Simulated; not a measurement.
# Cr2O3: from a guess to a relaxed structure, part 2 of 3

The task: take a trial cell of Cr2O3 to zero force and stress, then test the end with a random kick.

DFT PBE, scalar-relativistic, plane waves, PAW. The steps go on from the part before.

**4. Changed: occupations.width 0.001**

input.yaml reads:

```yaml
crystal:
  lattice:
    - [3.7278947832, 0.0, 0.0]
    - [0.0, 3.7278947832, 0.0]
    - [0.0, 0.0, 3.7278947832]
  atoms:
    - { symbol: Cr, position: [0.5, 0.5, 0.5], spin: 4.11 }
    - { symbol: Cr, position: [0.0, 0.0, 0.0], spin: 1.59 }
    - { symbol: O, position: [0.5, 0.0, 0.0] }
    - { symbol: O, position: [0.0, 0.5, 0.0] }
    - { symbol: O, position: [0.0, 0.0, 0.5] }
basis:
  ecutwfc: 420
kpoints:
  mp_grid: { grid: [10, 10, 10] }
hamiltonian:
  xc: pbe
scf:
  occupations: { method: gaussian, width: 0.001 }
output:
  forces: true
  eigenvalues: true
  stress: true
magnetization:
  spin_polarized: true
```

Started as:

```bash
$ dft run input.yaml --threads 1 --pin off --max-ram 2048MiB --backend cpu --events-out ev --progress --plain --runs-dir out
```

Standard output:

```text
Warning: RAYON_NUM_THREADS=1 ignored (pool sized by the plan → 1); use --threads N
Engine: dft, aarch64-unknown-linux-gnu
Pseudopotentials: kind: paw
Pseudopotential: Cr, paw, valence charge 14, recommended cutoff 420 eV (normal), Cr.paw
Pseudopotential: O, paw, valence charge 6, recommended cutoff 420 eV (normal), O.paw
Functional definition: PBE
  parameter kappa = 0.804
  parameter beta = 0.06672455060314922
  exchange = pbe_x(kappa = kappa, mu = beta*pi^2/3)
  correlation = pbe_c(beta = beta)
Crystal: 5 atoms, lattice volume = 51.807 Å³
Basis set: ecut = 420 eV, 1021 PW (Γ), exchange–correlation on 50×50×50 points (8 copies of the dense FFT grid, shifted against one another)
Bands: 32, of which v1, the nominal top of the filled ones, is band 23 counted from 1 (22 counted from 0)
Symmetry: 48 space group operations
Space group: Pm-3m (ITA 221), of the structure as read, at distance tolerance 3.7e-5 Å
Magnetic group: BNS 221.92 (UNI 1594), of the structure as read, at distance tolerance 3.7e-5 Å
k-points: 56 of 1000
Non-local potential: Cr, projectors of the file, l = 0: 3, l = 1: 2, l = 2: 3, l = 3: 1
Non-local potential: O, projectors of the file, l = 0: 2, l = 1: 2, l = 2: 1
PAW form: soft (Blöchl's): semilocal exchange-correlation on the pseudo side does not see the compensation charge
PAW one-centre angular grid: Cr, 590 points (default); XC on 64 Gauss nodes
PAW one-centre angular grid: O, 110 points (default); XC on 64 Gauss nodes
Initial density: superposition of atomic densities (chi_scale 0.1, normalization cell, long waves kept (reshape's long-wave potential 0.01 eV rms))
Starting moments: Σ|m| = 5.7 μB on 2 of 5 sites
Initial wavefunctions: pseudopotential atomic-orbital guess
Functional: x = pbe(κ = 0.804, μ = 0.2195149727645171), c = pbe(β = 0.06672455060314922)
SCF iter   1: F=—  HF=-8458.222264 eV  |F-HF|=—  |Δ(HF+E_count)|=         —  Δρ=1.29e-1 (↑1.29e-1 ↓2.84e-2)  dr2=9.73e0  dr2_m=2.02e0  M=5.460 μB ∫|m|=5.496 μB  β_m=0.30  ethr=3.10e-3  ⟨swp⟩=4.9  Hψ=11831  notcnv=0
Mixer restart at iter 1: flushing history
preconditioner: auto → Resta (q_TF=auto, 2.675 Å⁻¹)  ε∞=8.7  [insulator: Δε(μ)=0.046 eV  Ē_g=10.157 eV  σ=0.001 eV  W_gap=0.83  n_scr=18 (ndim 8)  ℏωp=28.3 eV  f_vac=0.000  D(μ)=8.48/eV (n_scr^D=146)  ε∞_Penn≈8.7]
spin=Collinear: Resta preconditioning applied to the charge; magnetization (m = ρ↑ − ρ↓) channel mixes plain (no charge-response kernel on spin).
SCF iter   2: F=—  HF=-8456.405252 eV  |F-HF|=—  |Δ(HF+E_count)|=    1.82e0  Δρ=2.85e-2 (↑2.85e-2 ↓2.27e-2)  dr2=5.74e-1  dr2_m=1.44e-1  M=5.460 μB ∫|m|=5.610 μB  β_m=0.33  ethr=3.10e-3  ⟨swp⟩=2.1  Hψ=7722  notcnv=0  defer=135
SCF iter   3: F=—  HF=-8456.211058 eV  |F-HF|=—  |Δ(HF+E_count)|=   1.94e-1  Δρ=2.06e-2 (↑2.06e-2 ↓1.66e-2)  dr2=1.28e-1  dr2_m=9.94e-2  M=5.460 μB ∫|m|=5.646 μB  β_m=0.67  ethr=1.25e-3  ⟨swp⟩=2.0  Hψ=4986  notcnv=0  defer=137
SCF iter   4: F=—  HF=-8456.392096 eV  |F-HF|=—  |Δ(HF+E_count)|=   1.81e-1  Δρ=2.13e-2 (↑2.13e-2 ↓1.33e-2)  dr2=1.32e-1  dr2_m=1.24e-1  M=5.684 μB ∫|m|=5.855 μB  β_m=0.64  ethr=2.78e-4  ⟨swp⟩=2.2  Hψ=6947  notcnv=0  defer=139
SCF iter   5: F=—  HF=-8456.386866 eV  |F-HF|=—  |Δ(HF+E_count)|=   5.23e-3  Δρ=1.57e-2 (↑1.57e-2 ↓1.79e-3)  dr2=1.65e-1  dr2_m=2.94e-2  M=5.940 μB ∫|m|=6.126 μB  β_m=0.74  ethr=2.78e-4  ⟨swp⟩=2.3  Hψ=7121  notcnv=0  defer=147
SCF iter   6: F=—  HF=-8456.391389 eV  |F-HF|=—  |Δ(HF+E_count)|=   4.52e-3  Δρ=8.66e-3 (↑8.66e-3 ↓3.34e-3)  dr2=7.84e-2  dr2_m=5.71e-3  M=5.940 μB ∫|m|=6.119 μB  β_m=0.64  ethr=2.78e-4  ⟨swp⟩=2.2  Hψ=5372  notcnv=0  defer=148
SCF iter   7: F=—  HF=-8456.390856 eV  |F-HF|=—  |Δ(HF+E_count)|=   5.33e-4  Δρ=2.68e-3 (↑1.24e-3 ↓2.68e-3)  dr2=3.45e-3  dr2_m=1.51e-3  M=5.940 μB ∫|m|=6.126 μB  β_m=0.82  ethr=1.70e-4  ⟨swp⟩=2.0  Hψ=4905  notcnv=0  defer=148
SCF iter   8: F=—  HF=-8456.389959 eV  |F-HF|=—  |Δ(HF+E_count)|=   8.97e-4  Δρ=2.74e-3 (↑2.74e-3 ↓2.67e-3)  dr2=5.50e-3  dr2_m=2.22e-3  M=5.958 μB ∫|m|=6.160 μB  β_m=0.82  ethr=7.51e-6  ⟨swp⟩=2.2  Hψ=7022  notcnv=0  defer=148
SCF iter   9: F=—  HF=-8456.390800 eV  |F-HF|=—  |Δ(HF+E_count)|=   8.41e-4  Δρ=4.58e-4 (↑4.58e-4 ↓3.36e-4)  dr2=1.57e-5  dr2_m=7.05e-5  M=5.958 μB ∫|m|=6.152 μB  β_m=0.91  ethr=7.51e-6  ⟨swp⟩=2.6  Hψ=6267  notcnv=0  defer=148
SCF iter  10: F=—  HF=-8456.390681 eV  |F-HF|=—  |Δ(HF+E_count)|=   1.19e-4  Δρ=8.38e-5 (↑8.38e-5 ↓7.22e-5)  dr2=2.07e-6  dr2_m=2.08e-6  M=5.958 μB ∫|m|=6.153 μB  β_m=0.89  ethr=3.42e-8  ⟨swp⟩=2.5  Hψ=7270  notcnv=0  defer=148
SCF iter  11: F=—  HF=-8456.390682 eV  |F-HF|=—  |Δ(HF+E_count)|=   7.24e-7  Δρ=4.89e-5 (↑4.89e-5 ↓2.38e-5)  dr2=2.66e-6  dr2_m=1.91e-7  M=5.958 μB ∫|m|=6.153 μB  β_m=0.87  ethr=4.49e-9  ⟨swp⟩=2.0  Hψ=6254  notcnv=0  defer=148
SCF iter  12: F=—  HF=-8456.390682 eV  |F-HF|=—  |Δ(HF+E_count)|=   3.46e-7  Δρ=1.27e-5 (↑1.27e-5 ↓3.32e-6)  dr2=9.54e-8  dr2_m=2.19e-8  M=5.958 μB ∫|m|=6.153 μB  β_m=0.90  ethr=4.49e-9  ⟨swp⟩=2.1  Hψ=4808  notcnv=0  defer=148
SCF iter  13: F=—  HF=-8456.390682 eV  |F-HF|=—  |Δ(HF+E_count)|=   1.28e-9  Δρ=2.88e-6 (↑2.88e-6 ↓1.73e-6)  dr2=9.92e-9  dr2_m=7.17e-10  M=5.958 μB ∫|m|=6.153 μB  β_m=0.95  ethr=2.07e-10  ⟨swp⟩=2.7  Hψ=5759  notcnv=0  defer=148
SCF iter  14: F=-8456.390682 eV  HF=-8456.390682 eV  |F-HF|=6.72e-9  |Δ(HF+E_count)|=   3.09e-9  Δρ=1.86e-6 (↑1.86e-6 ↓1.52e-6)  dr2=7.23e-9  dr2_m=1.11e-10  M=5.958 μB ∫|m|=6.153 μB  ethr=2.16e-11  ⟨swp⟩=5.5  Hψ=9980  notcnv=0
SCF 1 converged in 14 iterations: F = -8456.390682 eV  dr2 = 7.23e-9
SCF converged after 14 iterations
Magnetization: 5.9580 μB (25.9790 up, 20.0210 down)
Absolute magnetization: 6.1534 μB (∫|ρ↑−ρ↓|, with the PAW one-centre terms)
Spin contamination: 0.0763 ħ² per cell (⟨S²⟩ above its minimum at these occupations)
Per-site moments (μB) at R_I (Å): [(3.7485261138246067, 1.0873581183096535), (1.5613703622162862, 0.768878299035), (-0.030535164630920604, 0.768878299035), (-0.030535164630920014, 0.768878299035), (-0.03053516463091991, 0.768878299035)]
Free energy (F): -8456.390682 eV
Harris-Foulkes:  -8456.390682 eV  (|F-HF|=6.72e-9)
Internal energy: -8456.390676 eV  (E = F + TS)
E sigma→0 (E₀):  -8456.390679 eV
Entropy (-TS):   -0.000006 eV (-0.001 meV/atom)
Fermi energy:    11.758348 eV
--- Per-component energies (eV) ---
  E_band       = -465.452342
  E_kinetic    = 1204.542129
  E_local      = -3953.285656  (includes V_loc(G=0)·N_el)
  E_nonlocal   = 308.033293
  E_hartree    = 1598.147972
  E_xc         = -496.307866
  E_vxc        = -632.848468  (∫ρ·V_xc dr)
  E_paw        = -2867.093093  (= ΣΔE_a)
  E_vpaw       = -588.200078  (= ΣTr[D̂ρ^β])
  E_aug_tail   = 0.007868  (compensation charges beyond the density's cutoff)
  E_ewald      = -4250.435322
  E_smearing   = -0.000006  (= −TS)
  E_closure    = -0.000000  (closes the sum)
  Σ components = -8456.390682   (vs F -8456.390682, Δ=0.00e0)
--- Forces (eV/Å), atoms counted from 1 ---
  atom   1  Cr     0.00000000    -0.00000000     0.00000000
  atom   2  Cr    -0.00000000     0.00000000     0.00000000
  atom   3  O      0.00000000    -0.00000000     0.00000000
  atom   4  O      0.00000000     0.00000000     0.00000000
  atom   5  O      0.00000000    -0.00000000     0.00000000
  max |Σ_I F_I| component: 1.18e-28 eV/Å
--- Stress (GPa, compression-positive) ---
       -0.003033       0.000000      -0.000000
       -0.000000      -0.003033       0.000000
       -0.000000       0.000000      -0.003033
  P = ⅓ Tr σ = -0.0030 GPa (-0.030 kbar)
--- Band table (eV; the first three rows and the last of 112) ---
  k-point 0 ↑: bands = ["-62.1768", "-60.9228", "-33.5101", "-33.5101", "-33.5101", "-32.3021", "-32.3021", "-32.3021", "-8.2697", "-6.6194", "-6.6194", "6.0945", "6.0945", "6.0945", "8.9659", "8.9659", "8.9659", "9.3723", "9.3723", "9.3723", "9.5181", "9.5181", "9.5181", "10.4098", "10.4098", "11.0538", "11.0538", "11.0538", "12.2155", "12.2155", "13.0237", "23.4518"]
  k-point 1 ↑: bands = ["-62.1768", "-60.9228", "-33.5118", "-33.5100", "-33.5100", "-32.3029", "-32.3021", "-32.3021", "-8.2196", "-6.6165", "-6.6144", "5.9462", "6.1041", "6.1041", "8.4828", "8.4828", "8.7577", "9.0272", "9.3590", "9.3590", "9.3898", "9.9946", "9.9946", "10.4612", "10.6142", "11.0358", "11.1441", "11.1441", "12.2148", "12.6379", "13.3235", "22.3902"]
  k-point 2 ↑: bands = ["-62.1767", "-60.9227", "-33.5161", "-33.5096", "-33.5096", "-32.3047", "-32.3021", "-32.3021", "-8.0830", "-6.6120", "-6.6014", "5.5793", "6.1383", "6.1383", "7.8763", "7.8763", "8.1327", "8.3578", "9.2640", "9.2640", "9.4374", "10.5897", "10.6553", "10.6553", "10.9864", "11.0025", "11.3642", "11.3642", "12.2122", "13.3772", "14.1010", "21.0538"]
  k-point 55 ↓: bands = ["-60.1197", "-56.9059", "-31.5315", "-31.5315", "-31.5315", "-28.3452", "-28.3452", "-28.3452", "-6.4938", "-6.4938", "-6.4938", "4.4435", "5.0950", "5.0950", "5.0950", "5.2505", "5.2505", "10.2079", "10.2079", "10.2079", "14.0258", "14.0258", "14.0258", "14.3131", "14.3131", "14.3131", "14.8291", "14.8291", "16.5937", "17.6098", "17.6098", "22.8639"]
```

Wall time 24 s (1 thread of Arm Neoverse V1, shared host); peak memory 0.44 GiB.

```csv
run,ending,energy change,pressure (GPa),gap (eV),abs. moment (μB),force (eV/Å),cycles,time
step 3,converged,0,0.0,0.00,6.15,0.00,-,1.8 min
variant,converged,-0.1 meV/atom (σ→0),0.0,0.00,6.15,0.00,14,24 s
```

Changing the smearing hardly moves the energy: -0.1 meV/atom.

(Continued in part 3 of 3.)
